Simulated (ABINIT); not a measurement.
A run of ABINIT 10.8.3 (patched build):

File run.abi:

```
# Pseudopotentials
pp_dirpath "./"
pseudos "W.upf, Ti.upf, C.upf"

# Structure
acell 3*1.0 Angstrom
rprim
     1.5344247749     0.8859005568     5.0555035516
    -1.5344247749     0.8859005568     5.0555035516
     0.0000000000    -1.7718011137     5.0555035516
ntypat 3
znucl 74 22 6
natom 4
typat 1 2 3 3
xred
     0.0000000000     0.0000000000     0.0000000000
     0.5000000000     0.5000000000     0.5000000000
     0.7506280000     0.7506280000     0.7506280000
     0.2493720000     0.2493720000     0.2493720000

# Plane-wave basis
ecut 42.0

# k points
kptopt 1
ngkpt 8 8 8
nshiftk 1
shiftk 0.0 0.0 0.0

# Exchange and correlation
ixc 7

# Bands and occupations
nband 21
occopt 3
tsmear 0.00183747

# SCF cycle
nstep 100
tolvrs 1.0e-10

# Output
iomode 3
prtwf 0
prtden 0
prteig 0
prtebands 0
```

Potentials or basis: PseudoDojo NC SR LDA v0.4.1 standard.

Run with:

```bash
$ abinit run.abi > log 2>&1
```

Hardware: 1 thread of Intel(R) Xeon(R) 6975P-C (Granite Rapids), on a shared host.

Q: Estimate the wall time of this run.

A: It took 7.8 min on 1 thread of Intel(R) Xeon(R) 6975P-C (Granite Rapids) (shared host), peak memory 0.18 GiB. Counts: scf iterations 23, mpi ranks 1, k points 65, bands 21, plane waves 3667.
